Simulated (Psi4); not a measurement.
# revPBE/def2-TZVP (core potential) run of IBr (iodine monobromide)

What is the vertical singlet–triplet gap of IBr (iodine monobromide) at revPBE/def2-TZVP (core potential)? The job is set up through a Python script.

The results are computed with Psi4 1.11.

29 further runs of the same task are left out: 28 that didn't finish, 1 set aside as unsound or not needed.

**The experiment to reproduce.**

From NIST CCCBDB, for the gas: dipole moment 0.74 D.

The runs below are set against these values where they give the same quantity.

### Step 1. The structure to begin with

IBr has 2 atoms, charge 0, and is taken as a singlet. SMILES: `BrI`. The coordinates come from a PBE0-D4/def2-TZVP relaxation.

Bond lengths: Br1–I2 2.464 Å.

### Step 2. Energy and gradient at revPBE/def2-TZVP (core potential)

bri.py

```python
import psi4

psi4.set_memory(2200000000)
psi4.set_num_threads(1)
psi4.set_output_file('run.log', False)

molecule = psi4.geometry("""
0 1
Br     0.000000     0.000000    -0.002890
I      0.000000     0.000000     2.460860
units angstrom
symmetry c1
no_reorient
no_com
""")

psi4.set_options({
    'basis': 'def2-TZVP',
    'puream': True,
    'e_convergence': 1e-09,
    'd_convergence': 1e-08,
    'scf_type': 'pk',
    'dft_radial_points': 99,
    'dft_spherical_points': 590,
})

e_tot, wfn = psi4.gradient("revpbe", molecule=molecule, return_wfn=True)
psi4.oeprop(wfn, "WIBERG_LOWDIN_INDICES", "LOWDIN_CHARGES", "MULLIKEN_CHARGES", title="REVPBE")
print('gradient / Eh bohr^-1')
print(e_tot.np.round(6))
print(f'energy = {wfn.energy():.10f} Eh')
for k, v in sorted(psi4.core.scalar_variables().items()):
    print(f'{k:45s} {v:18.10f}')
```

Started as:

```console
$ python bri.py
```

run.log:

```text
[...]
    !!!  WARNING: ECP capability is in beta. Please check occupations closely.  !!!
[...]
  Running in c1 symmetry.
[...]
  Nuclear repulsion =  187.937111856418085
[...]
  Multiplicity = 1
[...]
  Nalpha       = 30
  Nbeta        = 30
[...]
    Number of basis functions: 98
[...]
   @RKS iter   1: -2871.12712791945660   -3.00787e+00   1.74562e-02 DIIS/ADIIS
[...]
   @RKS iter  11: -2871.69240280104896   -1.50067e-11   3.96489e-09 DIIS
[...]
    Orbital Energies [Eh]
    ---------------------
    Doubly Occupied:
       1A   -481.064529     2A    -61.844532     3A    -55.750924
       4A    -55.745563     5A    -55.745563     6A     -8.440479
       7A     -6.647195     8A     -6.318242     9A     -6.302058
      10A     -6.302058    11A     -4.719341    12A     -4.700586
      13A     -4.700586    14A     -2.516912    15A     -2.512819
      16A     -2.512819    17A     -2.500980    18A     -2.500978
      19A     -1.853854    20A     -1.848403    21A     -1.848403
      22A     -1.833298    23A     -1.833297    24A     -0.746378
      25A     -0.633014    26A     -0.373533    27A     -0.306546
      28A     -0.306546    29A     -0.235808    30A     -0.235808
[...]
  @RKS Final Energy: -2871.69240280104896
   => Energetics <=
    Nuclear Repulsion Energy =            187.9371118564180847
    One-Electron Energy =               -4474.1782341969383197
    Two-Electron Energy =                1527.8923894658614699
    DFT Exchange-Correlation Energy =    -113.3436699263896941
    Empirical Dispersion Energy =           0.0000000000000000
    VV10 Nonlocal Energy =                  0.0000000000000000
    Total Energy =                      -2871.6924028010489565
[...]
 Multipole Moments:
 ------------------------------------------------------------------------------------
     Multipole            Electronic (a.u.)      Nuclear  (a.u.)        Total (a.u.)
 ------------------------------------------------------------------------------------
 L = 1.  Multiply by 2.5417464519 to convert [e a0] to [Debye]
 Dipole X            :          0.0000000            0.0000000            0.0000000
 Dipole Y            :         -0.0000000            0.0000000           -0.0000000
 Dipole Z            :       -115.8115699          116.0676400            0.2560701
 Magnitude           :                                                    0.2560701
[...]
  -Total Gradient:
     Atom            X                  Y                   Z
    ------   -----------------  -----------------  -----------------
       1       -0.000000000000     0.000000000101     0.010175779419
       2        0.000000000001    -0.000000000102    -0.010173106677
[...]
  Mulliken Charges: (a.u.)
   Center  Symbol    Alpha    Beta     Spin     Total
       1    BR    17.55879 17.55879  0.00000 -0.11757
       2     I    12.44121 12.44121  0.00000  0.11757
   Total alpha = 30.00000, Total beta = 30.00000, Total charge =  0.00000
  Lowdin Charges: (a.u.)
   Center  Symbol    Alpha    Beta     Spin     Total
       1    BR    17.52851 17.52851  0.00000 -0.05702
       2     I    12.47149 12.47149  0.00000  0.05702
  Total alpha = 30.00000, Total beta = 30.00000, Total charge = -0.00000
[...]
```

On the terminal:

```text
gradient / Eh bohr^-1
[[-0.        0.        0.010176]
 [ 0.       -0.       -0.010173]]
energy = -2871.6924028010 Eh
CURRENT ENERGY                                  -2871.6924028010
CURRENT REFERENCE ENERGY                        -2871.6924028010
DD SOLVATION ENERGY                                 0.0000000000
DFT FUNCTIONAL TOTAL ENERGY                     -2871.6924028010
DFT TOTAL ENERGY                                -2871.6924028010
DFT VV10 ENERGY                                     0.0000000000
DFT XC ENERGY                                    -113.3436699264
GRID ELECTRONS ALPHA                               29.9999995855
GRID ELECTRONS BETA                                29.9999995855
GRID ELECTRONS TOTAL                               59.9999991710
NUCLEAR REPULSION ENERGY                          187.9371118564
ONE-ELECTRON ENERGY                             -4474.1782341969
PCM POLARIZATION ENERGY                             0.0000000000
PE ENERGY                                           0.0000000000
SCF ITERATION ENERGY                            -2871.6924028010
SCF ITERATIONS                                     11.0000000000
SCF TOTAL ENERGY                                -2871.6924028010
TWO-ELECTRON ENERGY                              1527.8923894659
XC GRID RADIAL POINTS                              99.0000000000
XC GRID SPHERICAL POINTS                          590.0000000000
XC GRID TOTAL POINTS                           105061.0000000000
```

Run time: 24 s. Hardware: 1 thread of Intel Xeon Platinum 8259CL at 2.50GHz (Skylake/Cascade Lake), shared host; peak memory 0.66 GiB.

### Step 3. The triplet, same level

run.py

```python
import psi4

psi4.set_memory('2200 MB')
psi4.set_num_threads(1)
psi4.set_output_file('output.dat', False)

geom = psi4.geometry("""
0 3
Br     0.000000     0.000000    -0.002890
I      0.000000     0.000000     2.460860
units angstrom
symmetry c1
no_reorient
no_com
""")

psi4.set_options({
    'basis': 'def2-TZVP',
    'reference': 'uks',
    'puream': True,
    'e_convergence': 1e-09,
    'd_convergence': 1e-08,
    'scf_type': 'pk',
    'dft_radial_points': 99,
    'dft_spherical_points': 590,
    'maxiter': 100,
})

e_tot, wfn = psi4.gradient("revpbe", return_wfn=True)
print('gradient / Eh bohr^-1')
print(e_tot.np.round(6))
print(f'energy = {wfn.energy():.10f} Eh')
```

Started as:

```console
$ python run.py
```

output.dat:

```text
[...]
    !!!  WARNING: ECP capability is in beta. Please check occupations closely.  !!!
[...]
  Running in c1 symmetry.
[...]
  Nuclear repulsion =  187.937111856418085
[...]
  Multiplicity = 3
[...]
  Nalpha       = 31
  Nbeta        = 29
[...]
    Number of basis functions: 98
[...]
   @UKS iter   1: -2870.96743664887936   -2.84818e+00   1.76066e-02 ADIIS/DIIS
[...]
   @UKS iter  18: -2871.62389091642308   -1.81899e-11   6.21233e-09 DIIS
[...]
   @S^2 Observed:                2.002883392E+00
[...]
    Orbital Energies [Eh]
    ---------------------
    Alpha Occupied:
       1A   -481.053339     2A    -61.833799     3A    -55.738081
       4A    -55.737976     5A    -55.734721     6A     -8.431212
       7A     -6.651131     8A     -6.301823     9A     -6.301199
      10A     -6.292347    11A     -4.715815    12A     -4.713856
      13A     -4.703053    14A     -2.505223    15A     -2.505035
      16A     -2.498405    17A     -2.497861    18A     -2.495848
      19A     -1.855650    20A     -1.855179    21A     -1.846179
      22A     -1.844572    23A     -1.842125    24A     -0.752179
      25A     -0.649285    26A     -0.374730    27A     -0.331311
      28A     -0.309516    29A     -0.267334    30A     -0.242720
      31A     -0.167547
[...]
  @UKS Final Energy: -2871.62389091642308
   => Energetics <=
    Nuclear Repulsion Energy =            187.9371118564180847
    One-Electron Energy =               -4474.3458851234727263
    Two-Electron Energy =                1528.1480067199427140
    DFT Exchange-Correlation Energy =    -113.3631243693107677
    Empirical Dispersion Energy =           0.0000000000000000
    VV10 Nonlocal Energy =                  0.0000000000000000
    Total Energy =                      -2871.6238909164230790
[...]
 Multipole Moments:
 ------------------------------------------------------------------------------------
     Multipole            Electronic (a.u.)      Nuclear  (a.u.)        Total (a.u.)
 ------------------------------------------------------------------------------------
 L = 1.  Multiply by 2.5417464519 to convert [e a0] to [Debye]
 Dipole X            :         -0.0000000            0.0000000           -0.0000000
 Dipole Y            :          0.0000000            0.0000000            0.0000000
 Dipole Z            :       -115.7936047          116.0676400            0.2740354
 Magnitude           :                                                    0.2740354
[...]
  -Total Gradient:
     Atom            X                  Y                   Z
    ------   -----------------  -----------------  -----------------
       1        0.000000000001    -0.000000000004     0.079826704473
       2       -0.000000000001     0.000000000004    -0.079830391632
[...]
```

The script printed:

```text
gradient / Eh bohr^-1
[[ 0.       -0.        0.079827]
 [-0.        0.       -0.07983 ]]
energy = -2871.6238909164 Eh
```

Run time: 30 s. Hardware: 1 thread of Intel Xeon Platinum 8259CL at 2.50GHz (Skylake/Cascade Lake), shared host; peak memory 0.66 GiB.

### Step 4. Results

Level: revPBE/def2-TZVP (core potential).

```
                                        quantity           value
                           singlet: total energy  -2871.69240 Eh
                          singlet: dipole moment          0.65 D
                            singlet: HOMO energy        -6.42 eV
                            singlet: LUMO energy        -4.31 eV
                          singlet: HOMO–LUMO gap         2.11 eV
               singlet: largest force on an atom      0.523 eV/Å
                           triplet: total energy  -2871.62389 Eh
                          triplet: dipole moment          0.70 D
     triplet: HOMO energy (highest over α and β)        -4.56 eV
                                   triplet: ⟨S²⟩           2.003
               triplet: largest force on an atom      4.105 eV/Å
vertical energy of the triplet above the singlet        1.864 eV
```

At this shape the triplet lies 1.86 eV (180 kJ/mol) above the singlet. The largest force (singlet) is 0.52 eV/Å: the shape isn't a stationary point for this species at this level. At revPBE/def2-TZVP: The measured dipole moment is 0.74 D (NIST CCCBDB); the computed value is 0.09 D (12 %) too low.
